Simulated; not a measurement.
**RuCl+ (triplet): correlated methods under varied settings**

What do other methods and options give for RuCl+ (triplet) at this geometry, and how long do they take?

The runs use an electronic-structure code, Gaussian basis; the settings change from run to run.

11 further runs of the same task are left out: 2 for a known fault of the program, 4 that didn't finish, 5 set aside as unsound or not needed. Runs told in other sessions of the task aren't counted.

### 1 The geometry

The geometry is a PBE0/def2-TZVP stationary point (not a proven minimum) of the parent state, kept for this charge and spin. No spin-orbit coupling is included. Elements past krypton take def2 core potentials.

2 atoms, charge 1, spin multiplicity 3.

Atoms are counted from 1 here; the program's logs count them from 0.

Bond lengths: Ru1–Cl2 2.085 Å.

### 2 NEVPT2(12,8)/def2-SVP

File in.yaml:

```yaml
crystal:
  periodic: [false, false, false]
  atoms:
    - {symbol: Ru, position_ang: [0.000000, 0.000000, 0.000000]}
    - {symbol: Cl, position_ang: [0.000000, 0.000000, 2.085200]}
basis:
  gaussian: {orbitals: def2-SVP}
total_charge: 1
magnetization: {spin_polarized: false, initial_magnetization: 2}
correlation: {method: sc_nevpt2, electrons: outside_noble_gas, active_space: {window: {electrons: 12, orbitals: 8}, states: [{multiplicity: 3, weights: [1, 1]}], root: 1}}
```

Launch:

```
dft run in.yaml --threads 1 --pin off --events-out ev --progress --plain --max-ram 2393MiB
```

Standard output:

```text
Functional definition: HF
  name "HF"
  cite "Fock, Z. Phys. 61, 126 (1930) doi:10.1007/BF01340294"
  parent pbe
  exchange = exact_x
  correlation = 0
833 factors; integrals over basis functions are off by at most 1.2e-7 eV
mean field evaluation 1: about -15048.1860 eV, gradient 3.0e1 eV
mean field evaluation 2: about -15048.3041 eV, gradient 3.0e1 eV
mean field evaluation 4: about -15051.0380 eV, gradient 3.4e0 eV
mean field evaluation 8: about -15051.1919 eV, gradient 9.7e-1 eV
mean field evaluation 16: about -15051.1988 eV, gradient 1.8e-6 eV
mean field evaluation 32: about -15050.8595 eV, gradient 3.3e0 eV
mean field evaluation 64: about -15051.4546 eV, gradient 1.4e-4 eV
mean field evaluation 96: about -15047.2432 eV, gradient 2.5e1 eV
mean field evaluation 128: about -15051.9712 eV, gradient 2.4e-6 eV
mean field evaluation 160: about -15052.0623 eV, gradient 2.2e-1 eV
mean field evaluation 192: about -15051.3212 eV, gradient 1.4e0 eV
mean field evaluation 224: about -15050.4893 eV, gradient 9.4e-1 eV
mean field evaluation 256: about -15048.2409 eV, gradient 1.4e1 eV
mean field evaluation 288: about -15051.9569 eV, gradient 2.4e0 eV
mean field evaluation 320: about -15052.0517 eV, gradient 3.9e-1 eV
mean field evaluation 352: about -15048.8168 eV, gradient 2.1e1 eV
mean field evaluation 384: about -15050.9989 eV, gradient 3.2e0 eV
mean field evaluation 416: about -15051.9712 eV, gradient 2.6e-2 eV
mean field evaluation 448: about -15051.1988 eV, gradient 2.5e-6 eV
mean field -15052.07098835 eV, -553.1534061617 hartree, gradient 4.2e-6 eV, S^2 2.000000; 27 other end points of the search recorded, 0 dependent functions left out
reference -15052.01242738 eV, -553.1512540858 hartree; 17, 15 occupied and 32, 34 virtual orbitals, 833 factors
state -15052.97393682 eV, -553.1865889058 hartree
state -15052.97393682 eV, -553.1865889058 hartree
state -15052.97393682 eV, -553.1865889058 hartree; corrected -15059.06277124 eV, -553.4103494436 hartree
state -15052.97393682 eV, -553.1865889058 hartree; corrected -15059.06277124 eV, -553.4103494436 hartree
Total energy: -15059.06277124 eV, -553.4103494436 hartree
```

Wall time 12 s (1 thread of Arm Neoverse V1, shared host).

From the report: 192 determinants; active occupations (of the averaged states) 1.99, 1.99, 1.92, 1.51, 1.51, 1.50, 1.50, 0.09.

### 3 CCSD on UHF/def2-SVP

File in.yaml:

```yaml
crystal:
  periodic: [false, false, false]
  atoms:
    - {symbol: Ru, position_ang: [0.000000, 0.000000, 0.000000]}
    - {symbol: Cl, position_ang: [0.000000, 0.000000, 2.085200]}
basis:
  gaussian: {orbitals: def2-SVP}
total_charge: 1
magnetization: {spin_polarized: true, initial_magnetization: 2}
correlation: {method: ccsd, electrons: outside_noble_gas}
```

The command is unchanged.

Standard output:

```text
Functional definition: HF
  name "HF"
  cite "Fock, Z. Phys. 61, 126 (1930) doi:10.1007/BF01340294"
  parent pbe
  exchange = exact_x
  correlation = 0
490 factors; integrals over basis functions are off by at most 6.9e-4 eV
mean field evaluation 1: about -15047.5423 eV, gradient 2.6e1 eV
mean field evaluation 2: about -15047.6646 eV, gradient 2.5e1 eV
mean field evaluation 4: about -15051.1620 eV, gradient 2.8e0 eV
mean field evaluation 8: about -15051.3516 eV, gradient 8.3e-1 eV
mean field evaluation 16: about -15051.3959 eV, gradient 2.8e-2 eV
mean field evaluation 32: about -15052.6673 eV, gradient 8.8e-3 eV
mean field evaluation 64: about -15051.1962 eV, gradient 1.4e0 eV
mean field evaluation 96: about -15052.3560 eV, gradient 7.5e0 eV
mean field evaluation 128: about -15052.5180 eV, gradient 3.1e-1 eV
mean field evaluation 160: about -15049.4636 eV, gradient 3.5e0 eV
mean field evaluation 192: about -15051.7147 eV, gradient 1.0e-2 eV
mean field evaluation 224: about -15052.5892 eV, gradient 1.0e0 eV
mean field evaluation 256: about -15052.5564 eV, gradient 5.0e-3 eV
mean field evaluation 288: about -15052.6394 eV, gradient 7.5e-1 eV
mean field evaluation 320: about -15051.3942 eV, gradient 1.3e-1 eV
mean field evaluation 352: about -15046.9835 eV, gradient 2.3e1 eV
mean field evaluation 384: about -15052.6668 eV, gradient 2.3e-3 eV
mean field evaluation 416: about -15051.5556 eV, gradient 1.1e1 eV
mean field evaluation 448: about -15052.6509 eV, gradient 1.2e-1 eV
mean field evaluation 480: about -15052.6672 eV, gradient 5.6e-3 eV
mean field evaluation 512: about -15052.6672 eV, gradient 2.8e-2 eV
mean field evaluation 544: about -15051.9282 eV, gradient 3.3e0 eV
mean field evaluation 576: about -15052.6659 eV, gradient 7.7e-2 eV
mean field evaluation 608: about -15052.6668 eV, gradient 3.6e-3 eV
mean field evaluation 640: about -15050.0619 eV, gradient 1.7e1 eV
mean field evaluation 672: about -15051.5375 eV, gradient 1.7e0 eV
mean field evaluation 704: about -15052.5272 eV, gradient 7.4e-3 eV
mean field evaluation 736: about -15052.6648 eV, gradient 5.2e-1 eV
mean field evaluation 768: about -15049.7864 eV, gradient 1.4e1 eV
mean field evaluation 800: about -15051.7189 eV, gradient 2.9e-1 eV
mean field evaluation 832: about -15051.7257 eV, gradient 4.5e-2 eV
mean field evaluation 864: about -15052.6481 eV, gradient 5.8e-1 eV
mean field evaluation 896: about -15052.5273 eV, gradient 1.1e-2 eV
mean field evaluation 928: about -15051.7125 eV, gradient 1.6e-1 eV
mean field evaluation 960: about -15052.1168 eV, gradient 4.8e-1 eV
mean field evaluation 992: about -15052.1067 eV, gradient 5.3e-1 eV
mean field evaluation 1024: about -15051.1016 eV, gradient 9.4e0 eV
mean field evaluation 1056: about -15051.6359 eV, gradient 9.3e-2 eV
mean field evaluation 1088: about -15052.1324 eV, gradient 2.6e-2 eV
mean field evaluation 1120: about -15052.5177 eV, gradient 1.3e0 eV
mean field evaluation 1152: about -15052.2241 eV, gradient 4.4e-1 eV
mean field evaluation 1184: about -15051.5634 eV, gradient 8.7e-3 eV
mean field evaluation 1216: about -15051.3922 eV, gradient 7.6e-1 eV
mean field evaluation 1248: about -15051.8400 eV, gradient 8.6e-1 eV
mean field evaluation 1280: about -15051.4466 eV, gradient 4.7e-1 eV
mean field evaluation 1312: about -15051.6148 eV, gradient 1.9e0 eV
mean field evaluation 1344: about -15051.7408 eV, gradient 5.1e-1 eV
mean field evaluation 1376: about -15051.8712 eV, gradient 2.3e-2 eV
mean field evaluation 1408: about -15051.0582 eV, gradient 4.1e0 eV
mean field evaluation 1440: about -15051.2022 eV, gradient 3.2e0 eV
mean field evaluation 1472: about -15050.7133 eV, gradient 4.9e0 eV
mean field evaluation 1504: about -15051.2734 eV, gradient 5.3e-1 eV
mean field evaluation 1536: about -15051.6621 eV, gradient 4.1e-3 eV
mean field evaluation 1568: about -15051.0588 eV, gradient 4.3e0 eV
mean field evaluation 1600: about -15051.3375 eV, gradient 1.2e0 eV
mean field evaluation 1632: about -15051.1450 eV, gradient 3.5e0 eV
mean field evaluation 1664: about -15050.6210 eV, gradient 1.3e-1 eV
mean field evaluation 1696: about -15050.7098 eV, gradient 4.8e-2 eV
mean field evaluation 1728: about -15050.6947 eV, gradient 1.8e0 eV
mean field evaluation 1760: about -15049.7916 eV, gradient 6.8e0 eV
mean field evaluation 1792: about -15050.2019 eV, gradient 2.0e1 eV
mean field evaluation 1824: about -15052.1756 eV, gradient 1.4e-2 eV
mean field evaluation 1856: about -15052.4618 eV, gradient 1.6e0 eV
mean field evaluation 1888: about -15052.5272 eV, gradient 9.7e-4 eV
mean field evaluation 1920: about -15052.5550 eV, gradient 9.0e-2 eV
mean field evaluation 1952: about -15052.5564 eV, gradient 2.8e-3 eV
mean field evaluation 1984: about -15051.8223 eV, gradient 2.3e-1 eV
mean field evaluation 2016: about -15051.7124 eV, gradient 2.1e0 eV
mean field evaluation 2048: about -15052.2343 eV, gradient 4.5e-1 eV
mean field evaluation 2080: about -15052.1319 eV, gradient 1.7e-2 eV
mean field evaluation 2112: about -15051.9585 eV, gradient 2.6e0 eV
mean field evaluation 2144: about -15051.7735 eV, gradient 1.1e0 eV
mean field evaluation 2176: about -15052.6560 eV, gradient 4.2e-1 eV
mean field evaluation 2208: about -15051.2080 eV, gradient 2.3e0 eV
mean field evaluation 2240: about -15051.6275 eV, gradient 1.1e-3 eV
mean field evaluation 2272: about -15051.8713 eV, gradient 2.7e-2 eV
mean field evaluation 2304: about -15047.7070 eV, gradient 1.4e1 eV
mean field evaluation 2336: about -15051.8713 eV, gradient 3.6e-4 eV
mean field evaluation 2368: about -15051.8799 eV, gradient 8.6e-1 eV
mean field evaluation 2400: about -15052.1756 eV, gradient 4.6e-4 eV
mean field evaluation 2432: about -15051.8210 eV, gradient 1.1e-1 eV
mean field evaluation 2464: about -15052.5272 eV, gradient 6.2e-4 eV
mean field evaluation 2496: about -15052.5018 eV, gradient 1.3e-1 eV
mean field evaluation 2528: about -15050.8597 eV, gradient 4.3e-3 eV
mean field evaluation 2560: about -15052.0884 eV, gradient 1.5e0 eV
mean field evaluation 2592: about -15052.4634 eV, gradient 5.5e-1 eV
mean field evaluation 2624: about -15052.6650 eV, gradient 2.6e-1 eV
mean field evaluation 2656: about -15051.2192 eV, gradient 8.5e-1 eV
mean field evaluation 2688: about -15051.9584 eV, gradient 4.4e-1 eV
mean field evaluation 2720: about -15051.6584 eV, gradient 5.3e-1 eV
mean field evaluation 2752: about -15052.5564 eV, gradient 1.3e-2 eV
mean field evaluation 2784: about -15051.3860 eV, gradient 8.9e-1 eV
mean field evaluation 2816: about -15050.6093 eV, gradient 5.5e-1 eV
mean field evaluation 2848: about -15050.4488 eV, gradient 1.7e0 eV
mean field evaluation 2880: about -15051.3491 eV, gradient 5.6e0 eV
mean field evaluation 2912: about -15049.8970 eV, gradient 2.0e-3 eV
mean field evaluation 2944: about -15047.0872 eV, gradient 1.1e1 eV
mean field evaluation 2976: about -15049.0642 eV, gradient 1.6e1 eV
mean field evaluation 3008: about -15051.1437 eV, gradient 1.3e0 eV
mean field evaluation 3040: about -15051.8681 eV, gradient 2.3e-1 eV
mean field evaluation 3072: about -15052.6669 eV, gradient 8.8e-3 eV
mean field evaluation 3104: about -15051.8713 eV, gradient 5.3e-4 eV
mean field evaluation 3136: about -15051.6274 eV, gradient 4.2e-2 eV
mean field evaluation 3168: about -15050.7381 eV, gradient 1.3e1 eV
mean field evaluation 3200: about -15052.4443 eV, gradient 7.2e-1 eV
mean field evaluation 3232: about -15050.6293 eV, gradient 1.4e-2 eV
mean field evaluation 3264: about -15052.1558 eV, gradient 1.6e0 eV
mean field evaluation 3296: about -15051.3956 eV, gradient 6.6e-2 eV
mean field evaluation 3328: about -15051.7260 eV, gradient 4.1e-3 eV
mean field evaluation 3360: about -15051.8649 eV, gradient 8.8e-1 eV
mean field evaluation 3392: about -15052.5552 eV, gradient 2.0e-1 eV
mean field evaluation 3424: about -15051.2986 eV, gradient 2.0e0 eV
mean field evaluation 3456: about -15051.1211 eV, gradient 2.1e0 eV
mean field evaluation 3488: about -15044.1214 eV, gradient 1.9e1 eV
mean field evaluation 3520: about -15046.3199 eV, gradient 1.8e1 eV
mean field evaluation 3552: about -15049.9786 eV, gradient 1.4e1 eV
mean field evaluation 3584: about -15050.5025 eV, gradient 1.0e1 eV
mean field evaluation 3616: about -15051.3398 eV, gradient 1.1e1 eV
mean field evaluation 3648: about -15052.3262 eV, gradient 8.8e-4 eV
mean field evaluation 3680: about -15050.8597 eV, gradient 5.6e-4 eV
mean field -15052.66732067 eV, -553.1753209702 hartree, gradient 2.8e-6 eV, S^2 3.020073; 54 other end points of the search recorded, 0 dependent functions left out
determinant -15052.66732067 eV, -553.1753209702 hartree, with singles and doubles -15060.31920575 eV, -553.4565225603 hartree
determinant -15052.66677870 eV, -553.1753010533 hartree, with singles and doubles -15060.31492503 eV, -553.4563652468 hartree
determinant -15052.55636452 eV, -553.1712434070 hartree, with singles and doubles -15060.28005115 eV, -553.4550836554 hartree
determinant -15052.52717567 eV, -553.1701707364 hartree, with singles and doubles -15060.29399858 eV, -553.4555962138 hartree
determinant -15052.50358481 eV, -553.1693037883 hartree, with singles and doubles -15060.04047996 eV, -553.4462795765 hartree
determinant -15052.32619655 eV, -553.1627848900 hartree, with singles and doubles -15059.96894274 eV, -553.4436506321 hartree
determinant -15052.19911017 eV, -553.1581145518 hartree, with singles and doubles -15059.89648815 eV, -553.4409879751 hartree
determinant -15052.17561143 eV, -553.1572509891 hartree, with singles and doubles -15059.85612438 eV, -553.4395046340 hartree
determinant -15052.13195812 eV, -553.1556467593 hartree, with singles and doubles -15059.87664650 eV, -553.4402588077 hartree
determinant -15051.96652200 eV, -553.1495670943 hartree, with singles and doubles -15059.54862382 eV, -553.4282041966 hartree
determinant -15051.87134446 eV, -553.1460693841 hartree, with singles and doubles -15059.92255884 eV, -553.4419460550 hartree
determinant -15051.81831828 eV, -553.1441207080 hartree, with singles and doubles -15059.51673779 eV, -553.4270324067 hartree
determinant -15051.76451383 eV, -553.1421434309 hartree, with singles and doubles -15059.28772201 eV, -553.4186162322 hartree
determinant -15051.75675606 eV, -553.1418583380 hartree, with singles and doubles -15059.52954230 eV, -553.4275029637 hartree
determinant -15051.72595794 eV, -553.1407265279 hartree, with singles and doubles -15059.34103568 eV, -553.4205754734 hartree
determinant -15051.71468982 eV, -553.1403124321 hartree, with singles and doubles -15059.30723854 eV, -553.4193334513 hartree
determinant -15051.66207755 eV, -553.1383789668 hartree, with singles and doubles -15059.36258066 eV, -553.4213672366 hartree
determinant -15051.62745074 eV, -553.1371064552 hartree, with singles and doubles -15059.33438511 eV, -553.4203310693 hartree
determinant -15051.56341603 eV, -553.1347532231 hartree, with singles and doubles -15059.47909628 eV, -553.4256491068 hartree
determinant -15051.39587208 eV, -553.1285960962 hartree, with singles and doubles -15059.56196396 eV, -553.4286944380 hartree
determinant -15051.35534832 eV, -553.1271068756 hartree, with singles and doubles -15059.33667987 eV, -553.4204154002 hartree
determinant -15050.85968154 eV, -553.1088914573 hartree, with singles and doubles -15058.47244581 eV, -553.3886553843 hartree
determinant -15050.83425696 eV, -553.1079571213 hartree, with singles and doubles -15058.89679676 eV, -553.4042499941 hartree
determinant -15050.70894214 eV, -553.1033518866 hartree, with singles and doubles -15058.39947014 eV, -553.3859735779 hartree
determinant -15050.62933615 eV, -553.1004264204 hartree, with singles and doubles -15058.42489433 eV, -553.3869078997 hartree
determinant -15050.59338185 eV, -553.0991051242 hartree, with singles and doubles -15058.28532728 eV, -553.3817789052 hartree
determinant -15049.89696278 eV, -553.0735121956 hartree, with singles and doubles -15056.96312201 eV, -553.3331887578 hartree
determinant -15052.66732067 eV, -553.1753209702 hartree, with singles and doubles -15060.46655962 eV, -553.4619377152 hartree
determinant -15052.66677870 eV, -553.1753010533 hartree, with singles and doubles -15060.46200706 eV, -553.4617704115 hartree
determinant -15052.55636452 eV, -553.1712434070 hartree, with singles and doubles -15060.42003491 eV, -553.4602279636 hartree
determinant -15052.52717567 eV, -553.1701707364 hartree, with singles and doubles -15060.43363169 eV, -553.4607276359 hartree
determinant -15052.50358481 eV, -553.1693037883 hartree, with singles and doubles -15060.11718706 eV, -553.4490985103 hartree
determinant -15052.32619655 eV, -553.1627848900 hartree, with singles and doubles -15060.06313371 eV, -553.4471120863 hartree
determinant -15052.19911017 eV, -553.1581145518 hartree, with singles and doubles -15059.91026675 eV, -553.4414943292 hartree
determinant -15052.17561143 eV, -553.1572509891 hartree, with singles and doubles -15059.93353541 eV, -553.4423494368 hartree
determinant -15052.13195812 eV, -553.1556467593 hartree, with singles and doubles -15059.88809152 eV, -553.4406794046 hartree
determinant -15051.87134446 eV, -553.1460693841 hartree, with singles and doubles -15060.26752959 eV, -553.4546234966 hartree
9 core orbitals not correlated: weight in the atoms' cores, before any rotation towards them, 0.998 or more for the frozen orbitals, at most 0.001 for the correlated occupied ones
reference -15052.66732067 eV, -553.1753209702 hartree; 8, 6 occupied and 32, 34 virtual orbitals, 490 factors
second order -6.86884086 eV of doubles, -0.00000000 eV of singles
cycle   1  -7.79923781 eV  change    1.1e-6 eV  update   3.4e-6
WARN: the results are in doubt because among natural orbitals the method converges to other amplitudes
Total energy: -15060.46655848 eV, -553.4619376733 hartree
In doubt: among natural orbitals the method converges to other amplitudes
```

Wall time 65 s (1 thread of Arm Neoverse V1, shared host).

From the report: ⟨S²⟩ of the determinant 3.020 (pure triplet: 2.00); correlation -7.7992 eV; T1 0.039; largest double amplitude 0.21. The determinant of CCSD (⟨S²⟩ 3.02) is far from a pure spin state, so its energy mixes those of several spin states; that is harmless only where they are near-degenerate. The program marks this result as in doubt; its last lines say why.

[end of part 1 of 2]
